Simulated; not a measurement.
# In2GaAs3: sliding across a plane

Aim: for In2GaAs3, slide the crystal rigidly across a (0 0 1) plane.

Computed with an electronic-structure code (DFT r2SCAN, scalar-relativistic, plane waves, PAW, unless a step's input says otherwise).

3 further runs of the same task are left out: 3 set aside as unsound or not needed. Runs told in other sessions of the task aren't counted.

### 1 The system as given

Symmetry: I-4m2, No. 119, tetragonal system. Conventional cell: a = 4.206 Å, b = 4.206 Å, c = 17.982 Å, α = 90.00°, β = 90.00°, γ = 90.00°. Around In (site symmetry 2mm) lie 4 As at 2.62 to 2.63 Å. Ga (site symmetry -4m2) has 4 As at 2.50 Å in its first shell of neighbours. Around As (site symmetry -4m2) lie 4 In at 2.62 Å. Around As (site symmetry 2mm) lie 2 Ga at 2.50 Å and 2 In at 2.63 Å.

Coordinates:

```cif
data_structure
_symmetry_space_group_name_H-M 'P 1'
_symmetry_Int_Tables_number 1
_cell_length_a 4.2065
_cell_length_b 4.2065
_cell_length_c 17.9820
_cell_angle_alpha 90.000
_cell_angle_beta 90.000
_cell_angle_gamma 90.000
_cell_volume 318.18
loop_
_atom_site_label
_atom_site_type_symbol
_atom_site_fract_x
_atom_site_fract_y
_atom_site_fract_z
_atom_site_occupancy
In1 In 0.50000 0.50000 0.83722 1
In2 In 0.00000 0.00000 0.33722 1
In3 In 0.50000 0.50000 0.16278 1
In4 In 0.00000 0.00000 0.66278 1
Ga1 Ga 0.50000 0.50000 0.50000 1
Ga2 Ga 0.00000 0.00000 0.00000 1
As1 As 0.00000 0.50000 0.75000 1
As2 As 0.50000 0.00000 0.25000 1
As3 As 0.50000 0.00000 0.57492 1
As4 As 0.00000 0.50000 0.07492 1
As5 As 0.50000 0.00000 0.92508 1
As6 As 0.00000 0.50000 0.42508 1
```

It goes back to an entry of the Materials Project, which need not be the stable form.

It is built from the cell relaxed beforehand with the same method (26.51 Å³/atom).

### 2 Zero of energy

The cell is repeated 2 times, 12 atoms in all. Reference values: F = -59219.9707 eV; pressure -0.02 GPa; largest force 0.000 eV/Å; gap on the mesh 0.20 eV. It was computed beforehand with the settings of the runs below.

### 3 Next: sliding across a plane

The cut lies on the cell's a–b face, a (0 0 1) plane of area 17.69 Å², between layers 1.35 Å apart (Ga below, As above); the cell is 18.0 Å thick. Vector c is tilted by f times 1·a + 0·b (length 4.206 Å) with the atoms' Cartesian places fixed: one unrelaxed fault per cell.

### 4 At f = 0.200

The input, input.yaml:

```yaml
crystal:
  lattice:
    - [-4.2064631352, 0.0, 0.0]
    - [0.0, -4.2064631352, 0.0]
    - [-0.841292627, 0.0, 17.981993405]
  atoms:
    - { symbol: In, position: [0.3400461694, 0.5, 0.7997691528] }
    - { symbol: In, position: [-0.0599538306, 0.0, 0.2997691528] }
    - { symbol: In, position: [0.4749338306, 0.5, 0.1253308472] }
    - { symbol: In, position: [-0.1250661694, 0.0, 0.6253308472] }
    - { symbol: Ga, position: [0.40749, 0.5, 0.46255] }
    - { symbol: Ga, position: [-0.19251, 0.0, 0.96255] }
    - { symbol: As, position: [-0.14251, 0.5, 0.71255] }
    - { symbol: As, position: [0.45749, 0.0, 0.21255] }
    - { symbol: As, position: [0.3925058763, 0.0, 0.5374706184] }
    - { symbol: As, position: [-0.0074941237, 0.5, 0.0374706184] }
    - { symbol: As, position: [0.3224741237, 0.0, 0.8876293816] }
    - { symbol: As, position: [-0.0775258763, 0.5, 0.3876293816] }
basis:
  ecutwfc: 500
kpoints:
  mp_grid: { grid: [8, 8, 2] }
hamiltonian:
  xc: r2scan
scf:
  occupations: { method: gaussian, width: 0.03 }
output:
  forces: true
  stress: true
  eigenvalues: true
  write_density: true
  write_potential: true
  elf: true
  volumetric_format: npy
```

Command:

```sh
dft run input.yaml --threads 2 --pin off --max-ram 5120MiB --backend cpu --events-out ev --progress --plain --runs-dir out
```

What it wrote (excerpt; [...] marks lines left out):

```text
Warning: RAYON_NUM_THREADS=2 ignored (pool sized by the plan → 2); use --threads N
[...]
Pseudopotentials: kind: paw
Pseudopotential: In, paw, valence charge 13, recommended cutoff 500 eV (meta_gga), In.paw
Pseudopotential: Ga, paw, valence charge 13, recommended cutoff 500 eV (meta_gga), Ga.paw
Pseudopotential: As, paw, valence charge 15, recommended cutoff 500 eV (meta_gga), As.paw
Functional definition: r2SCAN
[...]
Crystal: 12 atoms, lattice volume = 318.179 Å³
Basis set: ecut = 500 eV, 8089 PW (Γ), exchange–correlation on 128×128×540 points (64 copies of the dense FFT grid, shifted against one another)
Bands: 101, of which v1, the nominal top of the filled ones, is band 84 counted from 1 (83 counted from 0)
Symmetry: 2 space group operations
Space group: Pm (ITA 6), of the structure as read, at distance tolerance 6.8e-5 Å
k-points: 50 of 128 (time reversal used)
[...]
SCF iter   1: F=—  HF=-59219.337215 eV  |F-HF|=—  |Δ(HF+E_count)|=         —  Δρ=6.72e-3  dr2=7.19e-2  dr2_τ=3.90e-2  ethr=1.77e-3  ⟨swp⟩=6.0  Hψ=19426  notcnv=0  defer=36
[...]
SCF iter   9: F=-59219.377513 eV  HF=-59219.377513 eV  |F-HF|=7.25e-9  |Δ(HF+E_count)|=   1.23e-7  Δρ=1.91e-6  dr2=2.35e-8  dr2_τ=2.91e-10  ethr=5.95e-11  ⟨swp⟩=13.0  Hψ=34844  notcnv=0
[...]
SCF converged after 9 iterations
Free energy (F): -59219.377513 eV
[...]
E sigma→0 (E₀):  -59219.377513 eV
Entropy (-TS):   -0.000000 eV (-0.000 meV/atom)
Fermi energy:    7.671700 eV
[...]
--- Forces (eV/Å), atoms counted from 1 ---
  atom   1  In    -0.18797779     0.00000000    -0.07855163
  atom   2  In    -0.07306880     0.00000000    -0.01936638
  atom   3  In    -0.39825794     0.00000000     0.25113360
  atom   4  In    -0.03081939     0.00000000    -0.02804575
  atom   5  Ga    -0.02060553     0.00000000    -0.01574850
  atom   6  Ga    -0.98014839     0.00000000     0.62288019
  atom   7  As    -0.02682645     0.00000000     0.01898867
  atom   8  As     0.25428954     0.00000000     0.05857766
[...]
--- Stress (GPa, compression-positive) ---
       -0.720345       0.000000       1.673396
        0.000000      -0.008940       0.000000
        1.673396       0.000000       0.227506
  P = ⅓ Tr σ = -0.1673 GPa (-1.673 kbar)
--- Band table (eV; the first three rows and the last of 50) ---
[...]
```

Run time: 67 s. Hardware: 2 threads of AMD EPYC 9R45 (Zen 5), shared host; peak memory 2.1 GiB.

Density in a lattice plane of the grid's cell (edges 4.21 and 18.00 Å, at 0.000 of the third edge), which holds In and Ga and As.

Ten even steps from ' ' (0.01 e/Å³) to '@' (25.48 e/Å³):
```
          @@
    %%      
            
            
            
            
          ::
          ..
    **::    
            
            
            
            
--        ::
            
    ..##    
            
            
            
            
```
Columns run along the first of these edges and rows up along the second, over one cell in 6 and 20 even steps from the bottom left corner. Atoms in the plane (fractional): In at (0.94, 0.30), In at (0.87, 0.63), Ga at (0.81, 0.96), As at (0.46, 0.21), As at (0.39, 0.54), As at (0.32, 0.89).

ELF in the same plane.

Ten even steps from '0' (0.00) to '9' (0.73):
```
388921
982873
477840
026400
000000
210022
221230
269930
592593
177870
014400
100001
320023
035530
369793
186285
038861
000100
100012
310332
```
Columns run along the first of these edges and rows up along the second, over one cell in 6 and 20 even steps from the bottom left corner. Atoms in the plane (fractional): In at (0.94, 0.30), In at (0.87, 0.63), Ga at (0.81, 0.96), As at (0.46, 0.21), As at (0.39, 0.54), As at (0.32, 0.89).

Both are smooth fields of the valence electrons: close to the nuclei they are not physical.

The highest ELF values outside the cores: 0.79 on the As–Ga line, 1.1 Å from As; 0.77 on the As–In line, 1.1 Å from As.

### 5 At f = 0.400

The input, input.yaml:

```yaml
crystal:
  lattice:
    - [-4.2064631352, 0.0, 0.0]
    - [0.0, -4.2064631352, 0.0]
    - [-1.6825852541, 0.0, 17.981993405]
  atoms:
    - { symbol: In, position: [0.1800923389, 0.5, 0.7997691528] }
    - { symbol: In, position: [-0.1199076611, 0.0, 0.2997691528] }
    - { symbol: In, position: [0.4498676611, 0.5, 0.1253308472] }
    - { symbol: In, position: [-0.2501323389, 0.0, 0.6253308472] }
    - { symbol: Ga, position: [0.31498, 0.5, 0.46255] }
    - { symbol: Ga, position: [-0.38502, 0.0, 0.96255] }
    - { symbol: As, position: [-0.28502, 0.5, 0.71255] }
    - { symbol: As, position: [0.41498, 0.0, 0.21255] }
    - { symbol: As, position: [0.2850117526, 0.0, 0.5374706184] }
    - { symbol: As, position: [-0.0149882474, 0.5, 0.0374706184] }
    - { symbol: As, position: [0.1449482474, 0.0, 0.8876293816] }
    - { symbol: As, position: [-0.1550517526, 0.5, 0.3876293816] }
basis:
  ecutwfc: 500
kpoints:
  mp_grid: { grid: [8, 8, 2] }
hamiltonian:
  xc: r2scan
scf:
  occupations: { method: gaussian, width: 0.03 }
output:
  forces: true
  stress: true
  eigenvalues: true
```

Command:

```sh
dft run input.yaml --threads 2 --pin off --max-ram 5120MiB --backend cpu --events-out ev --progress --plain --runs-dir out
```

What it wrote (excerpt; [...] marks lines left out):

```text
Warning: RAYON_NUM_THREADS=2 ignored (pool sized by the plan → 2); use --threads N
[...]
Pseudopotentials: kind: paw
Pseudopotential: In, paw, valence charge 13, recommended cutoff 500 eV (meta_gga), In.paw
Pseudopotential: Ga, paw, valence charge 13, recommended cutoff 500 eV (meta_gga), Ga.paw
Pseudopotential: As, paw, valence charge 15, recommended cutoff 500 eV (meta_gga), As.paw
Functional definition: r2SCAN
[...]
Crystal: 12 atoms, lattice volume = 318.179 Å³
Basis set: ecut = 500 eV, 8113 PW (Γ), exchange–correlation on 128×128×540 points (64 copies of the dense FFT grid, shifted against one another)
Bands: 101, of which v1, the nominal top of the filled ones, is band 84 counted from 1 (83 counted from 0)
Symmetry: 2 space group operations
Space group: Pm (ITA 6), of the structure as read, at distance tolerance 6.8e-5 Å
k-points: 50 of 128 (time reversal used)
[...]
SCF converged after 11 iterations
Free energy (F): -59217.794183 eV
[...]
E sigma→0 (E₀):  -59217.793491 eV
Entropy (-TS):   -0.001384 eV (-0.115 meV/atom)
Fermi energy:    7.763093 eV
[...]
--- Forces (eV/Å), atoms counted from 1 ---
  atom   1  In    -0.19124938     0.00000000    -0.31152674
  atom   2  In    -0.05453123     0.00000000    -0.06369159
  atom   3  In    -0.32069394     0.00000000     0.41207110
  atom   4  In    -0.03816073     0.00000000    -0.07067315
  atom   5  Ga    -0.01962419     0.00000000    -0.05380000
  atom   6  Ga    -1.14217746     0.00000000     0.88368579
  atom   7  As    -0.02202356     0.00000000     0.04132459
  atom   8  As     0.19245834     0.00000000     0.25650428
[...]
--- Stress (GPa, compression-positive) ---
       -1.981483       0.000000       1.619632
        0.000000       0.567653       0.000000
        1.619632       0.000000       1.547517
  P = ⅓ Tr σ = 0.0446 GPa (0.446 kbar)
--- Band table (eV; the first three rows and the last of 50) ---
[...]
```

Wall time 56 s (2 threads of AMD EPYC 9R45 (Zen 5), shared host); peak memory 2.1 GiB.

### 6 f = 0.100

The input, input.yaml:

```yaml
crystal:
  lattice:
    - [-4.2064631352, 0.0, 0.0]
    - [0.0, -4.2064631352, 0.0]
    - [-0.4206463135, 0.0, 17.981993405]
  atoms:
    - { symbol: In, position: [0.4200230847, 0.5, 0.7997691528] }
    - { symbol: In, position: [-0.0299769153, 0.0, 0.2997691528] }
    - { symbol: In, position: [0.4874669153, 0.5, 0.1253308472] }
    - { symbol: In, position: [-0.0625330847, 0.0, 0.6253308472] }
    - { symbol: Ga, position: [0.453745, 0.5, 0.46255] }
    - { symbol: Ga, position: [-0.096255, 0.0, 0.96255] }
    - { symbol: As, position: [-0.071255, 0.5, 0.71255] }
    - { symbol: As, position: [0.478745, 0.0, 0.21255] }
    - { symbol: As, position: [0.4462529382, 0.0, 0.5374706184] }
    - { symbol: As, position: [-0.0037470618, 0.5, 0.0374706184] }
    - { symbol: As, position: [0.4112370618, 0.0, 0.8876293816] }
    - { symbol: As, position: [-0.0387629382, 0.5, 0.3876293816] }
basis:
  ecutwfc: 500
kpoints:
  mp_grid: { grid: [8, 8, 2] }
hamiltonian:
  xc: r2scan
scf:
  occupations: { method: gaussian, width: 0.03 }
output:
  forces: true
  stress: true
  eigenvalues: true
```

Command:

```sh
dft run input.yaml --threads 2 --pin off --max-ram 5120MiB --backend cpu --events-out ev --progress --plain --runs-dir out
```

What it wrote (excerpt; [...] marks lines left out):

```text
Warning: RAYON_NUM_THREADS=2 ignored (pool sized by the plan → 2); use --threads N
[...]
Pseudopotentials: kind: paw
Pseudopotential: In, paw, valence charge 13, recommended cutoff 500 eV (meta_gga), In.paw
Pseudopotential: Ga, paw, valence charge 13, recommended cutoff 500 eV (meta_gga), Ga.paw
Pseudopotential: As, paw, valence charge 15, recommended cutoff 500 eV (meta_gga), As.paw
Functional definition: r2SCAN
[...]
Crystal: 12 atoms, lattice volume = 318.179 Å³
Basis set: ecut = 500 eV, 8095 PW (Γ), exchange–correlation on 128×128×540 points (64 copies of the dense FFT grid, shifted against one another)
Bands: 101, of which v1, the nominal top of the filled ones, is band 84 counted from 1 (83 counted from 0)
Symmetry: 2 space group operations
Space group: Pm (ITA 6), of the structure as read, at distance tolerance 6.8e-5 Å
k-points: 50 of 128 (time reversal used)
[...]
SCF converged after 9 iterations
Free energy (F): -59219.830806 eV
[...]
E sigma→0 (E₀):  -59219.830806 eV
Fermi energy:    7.605941 eV
[...]
--- Forces (eV/Å), atoms counted from 1 ---
  atom   1  In    -0.09947470     0.00000000    -0.02041243
  atom   2  In    -0.04323788     0.00000000    -0.00338302
  atom   3  In    -0.22743197     0.00000000     0.07658293
  atom   4  In    -0.01626844     0.00000000    -0.00779265
  atom   5  Ga    -0.01203474     0.00000000    -0.00323834
  atom   6  Ga    -0.40123969     0.00000000     0.20994237
  atom   7  As    -0.01469618     0.00000000     0.00570388
  atom   8  As     0.14875457     0.00000000     0.01325376
[...]
--- Stress (GPa, compression-positive) ---
       -0.181681       0.000000       0.838255
        0.000000      -0.055099       0.000000
        0.838255       0.000000       0.010501
  P = ⅓ Tr σ = -0.0754 GPa (-0.754 kbar)
--- Band table (eV; the first three rows and the last of 50) ---
[...]
```

It took 48 s on 2 threads of AMD EPYC 9R45 (Zen 5), shared host; peak memory 2 GiB.

### 7 f = 0.300

The input, input.yaml:

```yaml
crystal:
  lattice:
    - [-4.2064631352, 0.0, 0.0]
    - [0.0, -4.2064631352, 0.0]
    - [-1.2619389406, 0.0, 17.981993405]
  atoms:
    - { symbol: In, position: [0.2600692542, 0.5, 0.7997691528] }
    - { symbol: In, position: [-0.0899307458, 0.0, 0.2997691528] }
    - { symbol: In, position: [0.4624007458, 0.5, 0.1253308472] }
    - { symbol: In, position: [-0.1875992542, 0.0, 0.6253308472] }
    - { symbol: Ga, position: [0.361235, 0.5, 0.46255] }
    - { symbol: Ga, position: [-0.288765, 0.0, 0.96255] }
    - { symbol: As, position: [-0.213765, 0.5, 0.71255] }
    - { symbol: As, position: [0.436235, 0.0, 0.21255] }
    - { symbol: As, position: [0.3387588145, 0.0, 0.5374706184] }
    - { symbol: As, position: [-0.0112411855, 0.5, 0.0374706184] }
    - { symbol: As, position: [0.2337111855, 0.0, 0.8876293816] }
    - { symbol: As, position: [-0.1162888145, 0.5, 0.3876293816] }
basis:
  ecutwfc: 500
kpoints:
  mp_grid: { grid: [8, 8, 2] }
hamiltonian:
  xc: r2scan
scf:
  occupations: { method: gaussian, width: 0.03 }
output:
  forces: true
  stress: true
  eigenvalues: true
```

Command:

```sh
dft run input.yaml --threads 2 --pin off --max-ram 5120MiB --backend cpu --events-out ev --progress --plain --runs-dir out
```

What it wrote (excerpt; [...] marks lines left out):

```text
Warning: RAYON_NUM_THREADS=2 ignored (pool sized by the plan → 2); use --threads N
[...]
Pseudopotentials: kind: paw
Pseudopotential: In, paw, valence charge 13, recommended cutoff 500 eV (meta_gga), In.paw
Pseudopotential: Ga, paw, valence charge 13, recommended cutoff 500 eV (meta_gga), Ga.paw
Pseudopotential: As, paw, valence charge 15, recommended cutoff 500 eV (meta_gga), As.paw
Functional definition: r2SCAN
[...]
Crystal: 12 atoms, lattice volume = 318.179 Å³
Basis set: ecut = 500 eV, 8067 PW (Γ), exchange–correlation on 128×128×540 points (64 copies of the dense FFT grid, shifted against one another)
Bands: 101, of which v1, the nominal top of the filled ones, is band 84 counted from 1 (83 counted from 0)
Symmetry: 2 space group operations
Space group: Pm (ITA 6), of the structure as read, at distance tolerance 6.8e-5 Å
k-points: 50 of 128 (time reversal used)
[...]
SCF converged after 8 iterations
Free energy (F): -59218.619296 eV
[...]
E sigma→0 (E₀):  -59218.619149 eV
Entropy (-TS):   -0.000294 eV (-0.025 meV/atom)
Fermi energy:    7.734509 eV
[...]
--- Forces (eV/Å), atoms counted from 1 ---
  atom   1  In    -0.24918437    -0.00000000    -0.16434337
  atom   2  In    -0.08439772    -0.00000000    -0.04601025
  atom   3  In    -0.46515597     0.00000000     0.41690008
  atom   4  In    -0.04276033    -0.00000000    -0.05590108
  atom   5  Ga    -0.02581465    -0.00000000    -0.03661926
  atom   6  Ga    -1.47692555     0.00000000     0.88264860
  atom   7  As    -0.03083443     0.00000000     0.03248497
  atom   8  As     0.29067688     0.00000000     0.13416622
[...]
--- Stress (GPa, compression-positive) ---
       -1.488356       0.000000       2.212692
        0.000000       0.395551      -0.000000
        2.212692      -0.000000       0.714526
  P = ⅓ Tr σ = -0.1261 GPa (-1.261 kbar)
--- Band table (eV; the first three rows and the last of 50) ---
[...]
```

It took 50 s on 2 threads of AMD EPYC 9R45 (Zen 5), shared host; peak memory 2.1 GiB.

### 8 Results of the scan

Collected from the runs (energy zero: the undisturbed cell):

```
    f  γ (mJ/m²)  shear traction (GPa)  gap on the mesh (eV)
0.000          0                   0.0                  0.20
0.100        127                   6.2                  0.21
0.200        537                  13.4                  0.17
0.300       1224                  18.6                  0.01
0.400       1971                  13.8                  0.00
```

Not run, since symmetry makes them alike: 0.600 repeats 0.400, 0.800 repeats 0.200. Energy, pressure and gap are the same there.

### 9 Outcome

```
                      quantity                    value
  highest fault energy sampled  1971 mJ/m² at f = 0.400
largest shear traction sampled                 18.6 GPa
```

The highest point computed is 1971 mJ/m², at f = 0.400; the true top can lie between points. Nothing is relaxed, so these energies are upper bounds; letting the layers move apart would lower them. The gap on the mesh, 0.20 eV at the start, reads zero at f = 0.400.

Spin-orbit coupling is left out, though the cell holds In; it can move the gap.
